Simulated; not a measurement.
# Cr: atomic chains

The question, for Cr: how chains of single atoms compare in energy, spacing and moment.

Computed with an electronic-structure code (DFT PBEsol, scalar-relativistic, plane waves, PAW, unless a step's input says otherwise).

2 further runs of the same task are left out: 1 that didn't finish, 1 set aside as unsound or not needed.

**1. The structure to begin with**

The structure is cubic, space group Im-3m (No. 229). The conventional cell has a = 2.814 Å, b = 2.814 Å, c = 2.814 Å, α = 90.00°, β = 90.00°, γ = 90.00°. Cr (site symmetry m-3m) has 8 Cr at 2.44 Å as nearest neighbours.

Structure file:

```cif
data_structure
_symmetry_space_group_name_H-M 'Im-3m'
_symmetry_Int_Tables_number 229
_cell_length_a 2.8142
_cell_length_b 2.8142
_cell_length_c 2.8142
_cell_angle_alpha 90.000
_cell_angle_beta 90.000
_cell_angle_gamma 90.000
_cell_volume 22.29
loop_
_atom_site_label
_atom_site_type_symbol
_atom_site_symmetry_multiplicity
_atom_site_Wyckoff_symbol
_atom_site_fract_x
_atom_site_fract_y
_atom_site_fract_z
_atom_site_occupancy
Cr1 Cr 2 a 0.00000 0.00000 0.00000 1
```

This cell was relaxed beforehand with the same method: volume 11.14 Å³/atom, gap on the mesh none (metal).

**2. Next: the zigzag chain**

A free-standing chain of the crystal's atoms, periodic along c. Atoms and period relax; energies count from the bulk, -3349.1954 eV an atom.

The cell holds 2 Cr: a = 10.000 Å, b = 9.300 Å, c = 3.948 Å, α = 90.00°, β = 90.00°, γ = 90.00°.

**3. The relaxation run**

Pressure and volume refer to the whole cell with its vacuum; only the period along c may change.

input.yaml reads:

```yaml
crystal:
  lattice:
    - [10.0, 0.0, 0.0]
    - [0.0, 9.3, 0.0]
    - [0.0, 0.0, 3.9481712918]
  atoms:
    - { symbol: Cr, position: [0.4506478589, 0.5, 0.0], spin: 1.5 }
    - { symbol: Cr, position: [0.5493521411, 0.5, 0.5], spin: 1.5 }
basis:
  ecutwfc: 420
kpoints:
  mp_grid: { grid: [1, 1, 16] }
hamiltonian:
  xc: pbesol
scf:
  occupations: { method: gaussian, width: 0.05 }
output:
  forces: true
  stress: true
  eigenvalues: true
  populations: true
  write_density: true
  write_potential: true
  elf: true
  volumetric_format: npy
magnetization:
  spin_polarized: true
relax:
  adjacent_minimum: "off"
  f_tol: 0.01
  max_steps: 45
  cell: { fix: [a, b, alpha, beta, gamma], stress_tol: 0.03 }
```

On the command line:

```console
dft run input.yaml --threads 2 --pin off --max-ram 5120MiB --backend cpu --events-out ev --progress --plain --runs-dir out
```

What it wrote, cut to the lines that bear on the results:

```text
Warning: RAYON_NUM_THREADS=2 ignored (pool sized by the plan → 2); use --threads N
[...]
Pseudopotentials: kind: paw
Pseudopotential: Cr, paw, valence charge 14, recommended cutoff 420 eV (normal), Cr.paw
Functional definition: PBEsol
[...]
Crystal: 2 atoms, lattice volume = 367.180 Å³
Basis set: ecut = 420 eV, 7195 PW (Γ), exchange–correlation on 144×128×54 points (8 copies of the dense FFT grid, shifted against one another)
Bands: 20, of which v1, the nominal top of the filled ones, is band 14 counted from 1 (13 counted from 0)
Symmetry: 8 space group operations
Space group: Pmma (ITA 51), of the structure as read, at distance tolerance 7.2e-5 Å
Magnetic group: BNS 51.289 (UNI 387), of the structure as read, at distance tolerance 7.2e-5 Å
[...]
relax step   2: F+E_penalty+E_count = -6690.00089293 eV  Δ(F+E_penalty+E_count) = -4.140e-1 eV  max|allowed force component| = 6.177e-1 eV/Å  Δτ_max = 0.0160 Å  P = -1.121 GPa  Ω = 349.548 Å³  energy of the carried Pulay correction = +3.902e-4 eV  fix = [a, b, alpha, beta, gamma]  [...]
relax step   3: F+E_penalty+E_count = -6690.31826771 eV  Δ(F+E_penalty+E_count) = -3.174e-1 eV  max|allowed force component| = 1.931e-1 eV/Å  Δτ_max = 0.0059 Å  P = -0.904 GPa  Ω = 331.309 Å³  energy of the carried Pulay correction = +8.146e-4 eV  fix = [a, b, alpha, beta, gamma]  [...]
[... from here on, the SCF cycles and remarks between the steps are left out ...]
```

Caution: the run may have ended on a state that is not the lowest.

**4. More of the same log: zigzag chain of atoms**

Output, continued:

```text
relax step   4: F+E_penalty+E_count = -6690.82303588 eV  Δ(F+E_penalty+E_count) = -5.048e-1 eV  max|allowed force component| = 5.106e-1 eV/Å  Δτ_max = 0.0771 Å  P = -1.362 GPa  Ω = 313.402 Å³  energy of the carried Pulay correction = +1.254e-3 eV  fix = [a, b, alpha, beta, gamma]  reactions: a +0.279, b -0.016 GPa  (10 SCF iters, dr2 threshold 2.00e-7 eV, accepted)
relax step   5: F+E_penalty+E_count = -6691.48356999 eV  Δ(F+E_penalty+E_count) = -6.605e-1 eV  max|allowed force component| = 1.688e-1 eV/Å  Δτ_max = 0.0864 Å  P = -1.837 GPa  Ω = 295.470 Å³  energy of the carried Pulay correction = +1.717e-3 eV  fix = [a, b, alpha, beta, gamma]  reactions: a +0.104, b -0.020 GPa  (11 SCF iters, dr2 threshold 2.00e-7 eV, accepted)
relax step   6: F+E_penalty+E_count = -6691.95557134 eV  Δ(F+E_penalty+E_count) = -4.720e-1 eV  max|allowed force component| = 2.040e0 eV/Å  Δτ_max = 0.0584 Å  P = -2.086 GPa  Ω = 277.564 Å³  energy of the carried Pulay correction = +2.206e-3 eV  fix = [a, b, alpha, beta, gamma]  reactions: a -1.677, b -0.021 GPa  (10 SCF iters, dr2 threshold 2.00e-7 eV, accepted)
relax step   7: F+E_penalty+E_count = -6692.38903282 eV  Δ(F+E_penalty+E_count) = -4.335e-1 eV  max|allowed force component| = 5.805e-1 eV/Å  Δτ_max = 0.0462 Å  P = -0.371 GPa  Ω = 259.669 Å³  energy of the carried Pulay correction = +2.722e-3 eV  fix = [a, b, alpha, beta, gamma]  reactions: a +0.461, b -0.022 GPa  (16 SCF iters, dr2 threshold 2.00e-7 eV, accepted)
relax step   8: F+E_penalty+E_count = -6692.38198462 eV  Δ(F+E_penalty+E_count) = +7.048e-3 eV  max|allowed force component| = 6.757e-1 eV/Å  Δτ_max = 0.0414 Å  P = +0.422 GPa  Ω = 241.894 Å³  energy of the carried Pulay correction = +3.265e-3 eV  fix = [a, b, alpha, beta, gamma]  (15 SCF iters, rejected (line search))
relax step   9: F+E_penalty+E_count = -6692.44724126 eV  Δ(F+E_penalty+E_count) = -5.821e-2 eV  max|allowed force component| = 1.510e-2 eV/Å  Δτ_max = 0.0176 Å  P = -0.102 GPa  Ω = 251.752 Å³  energy of the carried Pulay correction = +2.960e-3 eV  fix = [a, b, alpha, beta, gamma]  reactions: a -0.001, b -0.025 GPa  (14 SCF iters, accepted)
relax step  10: F+E_penalty+E_count = -6692.44802445 eV  Δ(F+E_penalty+E_count) = -7.832e-4 eV  max|allowed force component| = 6.429e-2 eV/Å  Δτ_max = 0.0030 Å  P = +0.023 GPa  Ω = 249.720 Å³  energy of the carried Pulay correction = +3.022e-3 eV  fix = [a, b, alpha, beta, gamma]  reactions: a -0.040, b -0.025 GPa  (13 SCF iters, accepted)
relax step  11: F+E_penalty+E_count = -6692.44842505 eV  Δ(F+E_penalty+E_count) = -4.006e-4 eV  max|allowed force component| = 6.243e-3 eV/Å  Δτ_max = 0.0019 Å  P = -0.005 GPa  Ω = 250.425 Å³  energy of the carried Pulay correction = +3.000e-3 eV  fix = [a, b, alpha, beta, gamma]  reactions: a +0.009, b -0.025 GPa  (11 SCF iters, accepted)
Basis set: ecut = 420 eV, 4923 PW (Γ), exchange–correlation on 144×128×36 points (8 copies of the dense FFT grid, shifted against one another)
Initial wavefunctions: pseudopotential atomic-orbital guess (no wavefunctions were taken with the density)
iter 1 solved again at ethr=1.04e-6 eV; its pass at ethr=3.10e-3 eV (dr2=2.90e-4 eV) is discarded
SCF iter   1: F=—  HF=-6692.445889 eV  |F-HF|=—  |Δ(HF+E_count)|=         —  Δρ=1.05e-4 (↑1.05e-4 ↓7.77e-5)  dr2=6.94e-5  dr2_m=1.03e-6  M=0.250 μB ∫|m|=0.268 μB  β_m=0.65  ethr=1.04e-6  ⟨swp⟩=3.1  Hψ=2750  notcnv=0
preconditioner: auto → Resta (q_TF=auto, 1.894 Å⁻¹)  ε∞=6.1  [insulator: Δε(μ)=0.134 eV  Ē_g=3.606 eV  σ=0.050 eV  W_gap=0.65  n_scr=26 (ndim 8)  ℏωp=8.1 eV  f_vac=0.742  D(μ)=2.14/eV (n_scr^D=8)  ε∞_Penn≈6.1  vacuum switching on, ρ_ref=9.4e-4 e/Å³]
spin=Collinear: Resta preconditioning applied to the charge; magnetization (m = ρ↑ − ρ↓) channel mixes plain (no charge-response kernel on spin).
SCF iter   2: F=—  HF=-6692.445955 eV  |F-HF|=—  |Δ(HF+E_count)|=   6.56e-5  Δρ=2.86e-5 (↑2.86e-5 ↓2.71e-5)  dr2=3.58e-6  dr2_m=1.30e-8  M=0.250 μB ∫|m|=0.268 μB  β_m=0.48  ethr=2.48e-7  ⟨swp⟩=2.0  Hψ=461  notcnv=0
SCF iter   3: F=—  HF=-6692.445984 eV  |F-HF|=—  |Δ(HF+E_count)|=   2.94e-5  Δρ=1.40e-5 (↑1.40e-5 ↓1.33e-5)  dr2=7.71e-7  dr2_m=1.86e-8  M=0.250 μB ∫|m|=0.268 μB  β_m=0.58  ethr=1.28e-8  ⟨swp⟩=2.0  Hψ=578  notcnv=0
SCF iter   4: F=—  HF=-6692.446002 eV  |F-HF|=—  |Δ(HF+E_count)|=   1.79e-5  Δρ=1.44e-5 (↑1.44e-5 ↓7.04e-6)  dr2=1.90e-6  dr2_m=4.81e-8  M=0.250 μB ∫|m|=0.268 μB  β_m=0.79  ethr=2.75e-9  ⟨swp⟩=2.9  Hψ=580  notcnv=0
SCF iter   5: F=—  HF=-6692.446011 eV  |F-HF|=—  |Δ(HF+E_count)|=   9.21e-6  Δρ=5.56e-6 (↑5.56e-6 ↓2.66e-6)  dr2=3.92e-7  dr2_m=1.23e-8  M=0.250 μB ∫|m|=0.268 μB  β_m=0.89  ethr=2.75e-9  ⟨swp⟩=2.0  Hψ=578  notcnv=0
SCF iter   6: F=—  HF=-6692.446012 eV  |F-HF|=—  |Δ(HF+E_count)|=   7.15e-7  Δρ=2.88e-6 (↑2.88e-6 ↓1.91e-6)  dr2=7.54e-8  dr2_m=1.12e-9  M=0.250 μB ∫|m|=0.268 μB  β_m=0.95  ethr=1.40e-9  ⟨swp⟩=2.6  Hψ=652  notcnv=0
SCF iter   7: F=—  HF=-6692.446012 eV  |F-HF|=—  |Δ(HF+E_count)|=   3.76e-8  Δρ=1.08e-6 (↑1.08e-6 ↓7.47e-7)  dr2=1.86e-8  dr2_m=1.40e-10  M=0.250 μB ∫|m|=0.268 μB  β_m=0.95  ethr=2.69e-10  ⟨swp⟩=2.1  Hψ=567  notcnv=0
SCF iter   8: F=—  HF=-6692.446012 eV  |F-HF|=—  |Δ(HF+E_count)|=   4.89e-8  Δρ=1.09e-6 (↑1.09e-6 ↓6.38e-7)  dr2=1.34e-8  dr2_m=1.66e-10  M=0.250 μB ∫|m|=0.268 μB  β_m=0.91  ethr=6.63e-11  ⟨swp⟩=1.8  Hψ=391  notcnv=0
SCF iter   9: F=—  HF=-6692.446012 eV  |F-HF|=—  |Δ(HF+E_count)|=   1.15e-8  Δρ=5.01e-8 (↑5.01e-8 ↓4.93e-8)  dr2=4.50e-11  dr2_m=3.69e-13  M=0.250 μB ∫|m|=0.268 μB  β_m=0.96  ethr=4.78e-11  ⟨swp⟩=2.0  Hψ=468  notcnv=0
SCF iter  10: F=—  HF=-6692.446012 eV  |F-HF|=—  |Δ(HF+E_count)|=   2.97e-8  Δρ=4.21e-8 (↑4.21e-8 ↓1.98e-8)  dr2=1.65e-11  dr2_m=5.11e-13  M=0.250 μB ∫|m|=0.268 μB  β_m=0.98  ethr=1.00e-12  ⟨swp⟩=2.2  Hψ=457  notcnv=0
SCF iter  11: F=—  HF=-6692.446012 eV  |F-HF|=—  |Δ(HF+E_count)|=  5.46e-12  Δρ=1.11e-8 (↑1.11e-8 ↓9.13e-9)  dr2=8.54e-13  dr2_m=1.89e-14  M=0.250 μB ∫|m|=0.268 μB  β_m=0.96  ethr=1.00e-12  ⟨swp⟩=1.9  Hψ=389  notcnv=0
SCF iter  12: F=-6692.446012 eV  HF=-6692.446012 eV  |F-HF|=9.09e-13  |Δ(HF+E_count)|=  6.37e-12  Δρ=6.16e-9 (↑6.16e-9 ↓3.91e-9)  dr2=4.11e-13  dr2_m=4.38e-15  M=0.250 μB ∫|m|=0.268 μB  ethr=1.00e-12  ⟨swp⟩=4.1  Hψ=1278  notcnv=0
the starting moments were not kept: the SCF closed with an absolute magnetisation of 2.6e-1 μB, where they sum to 3 μB in size (2 sites). That is at most 0.1 of that sum.
SCF 12 converged in 12 iterations: F = -6692.446012 eV  dr2 = 4.11e-13
relax step  12: F+E_penalty+E_count = -6692.44601193 eV  Δ(F+E_penalty+E_count) = +2.413e-3 eV  max|allowed force component| = 6.371e-5 eV/Å  Δτ_max = 0.0000 Å  P = -0.002 GPa  Ω = 250.425 Å³  fix = [a, b, alpha, beta, gamma]  reactions: a +0.016, b -0.023 GPa  stress off target by 1.09e-3 GPa on what of the cell is left free  SCF on the basis re-selected at this cell (its energy is not comparable with the rows above)  (12 SCF iters)
basis re-selected at this cell: Δ(F+E_penalty+E_count) = +2.413e-3 eV, ΔP = +0.004 GPa vs the last step (what re-selecting the basis moved, of the pressure what is left beyond the Pulay correction that the steps carried, after the strain that the cell walked since its last selection, with what the two solves' SCF thresholds leave and, on support functions, any second-order correction that the steps lacked; it is no measure of the basis error at this ecutwfc). The dense FFT grid was sized anew with the basis: this SCF ran on 72×64×18 points, the steps before it on 72×64×27, so part of this shift can come from that change (see relax.cell in the input reference). This SCF's stress stands 1.09e-3 GPa from its target on what of the cell is left free (relax.cell.stress_tol is 3.00e-2 GPa) and its largest allowed force component is 6.37e-5 eV/Å (relax.f_tol is 1.00e-2 eV/Å): within both
WARN: The output density's exchange-correlation potential varies sharply where the density is thin. Do not read a vacuum level from v_tot or v_xc, or from such a field of the output density. On a cell that repeats whose density bears no net charge and no dipole along the vacuum's axis use v_es (v_loc + v_h of the components); under efield.dipole_correction with no amplitude use v_es + v_field, which holds any external_charges[].barrier, or the levels of the report's work_function block, which leave it out; under a non-zero efield.amplitude the vacuum is tilted and has no level; on a cell that repeats and bears such a dipole with no correction it is tilted too, and efield.dipole_correction with no amplitude gives each side of its ramp a level where efield: is served; in a cell that repeats whose density bears a net charge (total_charge, or a fill off its count) it is curved and has none; of a slab under crystal.periodic whose density bears no net charge use v_es, which has a level on each side, short of where the two are joined; of another it falls or rises all the way out and has none; of a slab beside external_charges read slab_vacuum_level instead, which it has where they leave it neutral. The grid or the basis barely resolves most such structure, and the values can differ between equally converged runs; as a rule a tighter scf.convergence.dr2_threshold does not remove it. Where the density itself ripples (under the LDA too) a higher basis.ecutwfc lessens it. The files hold the spikes' plane waves up to the density's cutoff. Files: v_tot_of_output_density and the like, and their columns of v_z.tsv (output.write_potential); v_xc_of_output_density and the like, and their columns of v_comp_z.tsv (output.write_potential_components). Measured: with its Gaussian average of σ = 0.25 Å subtracted twice, the exchange-correlation potential is over 0.1 eV at 8836 of the grid points where the equally averaged density (valence and model cores) is under 1e-3 e/Å³, and 2.61 eV at the most among them, at an averaged density of 7.5e-5 e/Å³. The input density's (outcome.potential() and, of a run that writes arrays, v_tot and v_xc) is over 0.1 eV, so measured, at 8840 points of its own thin density, 2.61 eV at the most. See output.write_potential in the manual, Limitations
SCF converged after 12 iterations
Magnetization: 0.2499 μB (14.1250 up, 13.8750 down)
Absolute magnetization: 0.2744 μB (∫|ρ↑−ρ↓|, with the PAW one-centre terms)
Spin contamination: 0.0022 ħ² per cell (⟨S²⟩ above its minimum at these occupations)
Per-site moments (μB) at R_I (Å): [(0.013925675854037178, 0.7881610096057331), (0.013925675854037079, 0.7881610096057331)]
Free energy (F): -6692.446012 eV
Harris-Foulkes:  -6692.446012 eV  (|F-HF|=9.09e-13)
Internal energy: -6692.443282 eV  (E = F + TS)
E sigma→0 (E₀):  -6692.444647 eV
Entropy (-TS):   -0.002729 eV (-1.365 meV/atom)
Fermi energy:    -1.365511 eV
--- Per-component energies (eV) ---
  E_band       = -859.155905
  E_kinetic    = 694.472907
  E_local      = -11004.285485  (includes V_loc(G=0)·N_el)
  E_nonlocal   = 175.288349
  E_hartree    = 5062.109476
  E_xc         = -272.534336
  E_vxc        = -348.879187  (∫ρ·V_xc dr)
  E_paw        = -2347.048517  (= ΣΔE_a)
  E_vpaw       = -499.972128  (= ΣTr[D̂ρ^β])
  E_aug_tail   = 0.000766  (compensation charges beyond the density's cutoff)
  E_ewald      = 999.233558
  E_core_change = 0.319999  (= ΣΔE_core)
  E_smearing   = -0.002729  (= −TS)
  E_closure    = -0.000000  (closes the sum)
  Σ components = -6692.446012   (vs F -6692.446012, Δ=0.00e0)
--- Forces (eV/Å), atoms counted from 1 ---
  atom   1  Cr     0.00006371     0.00000000     0.00000000
  atom   2  Cr    -0.00006371     0.00000000     0.00000000
  max |Σ_I F_I| component: 0.00e0 eV/Å
--- Stress (GPa, compression-positive) ---
        0.016131       0.000000       0.000000
        0.000000      -0.022917       0.000000
        0.000000       0.000000       0.001086
  P = ⅓ Tr σ = -0.0019 GPa (-0.019 kbar)
--- Band table (eV; the first three rows and the last of 18) ---
  k-point 0 ↑: bands = ["-73.0717", "-72.0033", "-45.0564", "-44.9049", "-44.3370", "-43.6585", "-43.2191", "-42.9490", "-5.8634", "-4.8355", "-3.6278", "-3.2583", "-3.1374", "-1.9046", "-1.5282", "-1.1172", "-0.5585", "-0.0094", "0.0093", "0.8940"]
  k-point 1 ↑: bands = ["-73.0605", "-72.0124", "-45.0667", "-44.9357", "-44.3295", "-43.6639", "-43.1953", "-42.9493", "-5.7721", "-4.7269", "-3.6602", "-3.2152", "-3.1646", "-2.1470", "-1.3991", "-0.8738", "-0.5605", "0.0211", "0.0421", "0.9714"]
  k-point 2 ↑: bands = ["-73.0274", "-72.0394", "-45.0972", "-45.0176", "-44.3073", "-43.6800", "-43.1335", "-42.9490", "-5.5042", "-4.4069", "-3.7217", "-3.2473", "-3.0899", "-2.5653", "-1.0505", "-0.5503", "-0.4555", "0.0565", "0.1842", "1.2005"]
  k-point 8 ↓: bands = ["-72.4919", "-72.4919", "-45.4091", "-45.4091", "-43.9644", "-43.9644", "-42.8350", "-42.8350", "-4.0258", "-4.0258", "-2.8033", "-2.8033", "-1.5067", "-1.5067", "-0.5937", "-0.5937", "0.4537", "0.4537", "2.3017", "2.3017"]
--- Relaxed structure (11 steps of the walk, 10 accepted, 1 SCFs on fresh bases) ---
  F+E_penalty+E_count = -6692.44601193 eV   max|allowed force component| = 6.371e-5 eV/Å   (the final SCF, on the basis selected at the relaxed cell)
  cell:  # Å, volume = 250.4254 Å³
    - [10.0, 0.0, 0.0]
    - [0.0, 9.3, 0.0]
    - [0.0, 0.0, 2.6927465383485094]
  atoms:
    - { symbol: Cr, position: [0.43221305208440425, 0.5, 0.0] }
    - { symbol: Cr, position: [0.5677869479155957, 0.5, 0.49999999999999994] }
--- Löwdin populations: 2 sites ---
  site symbol       q [e]    m [muB]
     0     Cr     13.9370     0.1248
     1     Cr     13.9370     0.1248
  spilling = 0.004499 (of n_electrons = 28.000000)
```

Wall time 87 s (2 threads of Arm Neoverse V1, shared host); peak memory 0.6 GiB.

Relaxation path:

| step | energy from step 1 (eV/cell) | largest force component (eV/Å) | pressure (GPa) | volume (Å³) |
| --- | --- | --- | --- | --- |
| 1 | 0.0000 | 1.4945 | -1.47 | 367.18 |
| 2 | -0.4140 | 0.6177 | -1.12 | 349.55 |
| 3 | -0.7313 | 0.1931 | -0.90 | 331.31 |
| 4 | -1.2361 | 0.5106 | -1.36 | 313.40 |
| 5 | -1.8966 | 0.1688 | -1.84 | 295.47 |
| 6 | -2.3686 | 2.0396 | -2.09 | 277.56 |
| 7 | -2.8021 | 0.5805 | -0.37 | 259.67 |
| 8x | -2.7950 | 0.6757 | 0.42 | 241.89 |
| 9 | -2.8603 | 0.0151 | -0.10 | 251.75 |
| 10 | -2.8611 | 0.0643 | 0.02 | 249.72 |
| 11 | -2.8615 | 0.0062 | -0.01 | 250.43 |
| 12 | -2.8591 | 0.0001 | 0.00 | 250.43 |

Step 1 is the start. Step 12 repeats the geometry before on a plane-wave basis chosen anew for that cell, so the energy can jump there without any move; the table keeps such jumps. 1 step was tried and not accepted (marked x).

| input's cell | before | after | change |
| --- | --- | --- | --- |
| a (Å) | 10.000 | 10.000 | +0.0 % |
| b (Å) | 9.300 | 9.300 | +0.0 % |
| c (Å) | 3.948 | 2.693 | -31.8 % |
| volume (Å³/atom) | 183.59 | 125.21 | -31.8 % |

The largest move, 0.18 Å, apart from the change of the cell, is shared by several atoms, Cr1 among them.

Per atom:

```
atom  moment in the atom's sphere (μB)  Löwdin electrons
 Cr1                              0.01             13.94
 Cr2                              0.01             13.94
```

Density in a lattice plane of the grid's cell (edges 10.00 and 2.69 Å, at 0.500 of the third edge), which holds Cr.

Ten even steps from '0' (0.00 e/Å³) to '9' (19.02 e/Å³):
```
000000000133000000000000
000000000000033100000000
000000000000179200000000
000000000000033100000000
000000000133000000000000
000000000297100000000000
```
Columns run along the first of these edges and rows up along the second, over one cell in 24 and 6 even steps from the bottom left corner. Atoms in the plane (fractional): Cr at (0.43, 0.00), Cr at (0.57, 0.50).

ELF in the same plane.

Values, 6 rows by 12 columns:
```
0.00 0.01 0.10 0.23 0.17 0.74 0.31 0.20 0.26 0.27 0.09 0.01
0.00 0.01 0.09 0.27 0.26 0.20 0.31 0.74 0.17 0.23 0.10 0.01
0.00 0.01 0.08 0.29 0.47 0.43 0.42 0.92 0.19 0.22 0.10 0.01
0.00 0.01 0.09 0.27 0.26 0.20 0.31 0.74 0.17 0.23 0.10 0.01
0.00 0.01 0.10 0.23 0.17 0.74 0.31 0.20 0.26 0.27 0.09 0.01
0.00 0.01 0.10 0.22 0.19 0.92 0.42 0.43 0.47 0.29 0.08 0.01
```
Columns run along the first of these edges and rows up along the second, over one cell in 12 and 6 even steps from the bottom left corner. Atoms in the plane (fractional): Cr at (0.43, 0.00), Cr at (0.57, 0.50).

Both are smooth fields of the valence electrons: close to the nuclei they are not physical.

Spin density (up less down) in a lattice plane of the grid's cell (edges 10.00 and 2.69 Å, at 0.500 of the third edge), which holds Cr.

Values in e/Å³, 6 rows by 12 columns:
```
0.00 0.00 0.00 0.01 0.02 0.01 0.00 0.00 0.01 0.01 0.00 0.00
0.00 0.00 0.00 0.01 0.01 0.00 0.00 0.01 0.02 0.01 0.00 0.00
0.00 0.00 0.00 0.01 0.01 0.00 0.03 0.02 0.02 0.01 0.00 0.00
0.00 0.00 0.00 0.01 0.01 0.00 0.00 0.01 0.02 0.01 0.00 0.00
0.00 0.00 0.00 0.01 0.02 0.01 0.00 0.00 0.01 0.01 0.00 0.00
0.00 0.00 0.00 0.01 0.02 0.02 0.03 0.00 0.01 0.01 0.00 0.00
```
Columns run along the first of these edges and rows up along the second, over one cell in 12 and 6 even steps from the bottom left corner. Atoms in the plane (fractional): Cr at (0.43, 0.00), Cr at (0.57, 0.50).

Maxima of ELF outside the ion cores: 0.63 outside the outer layer, 1.8 Å from Cr.

(Continued in part 2 of 2.)
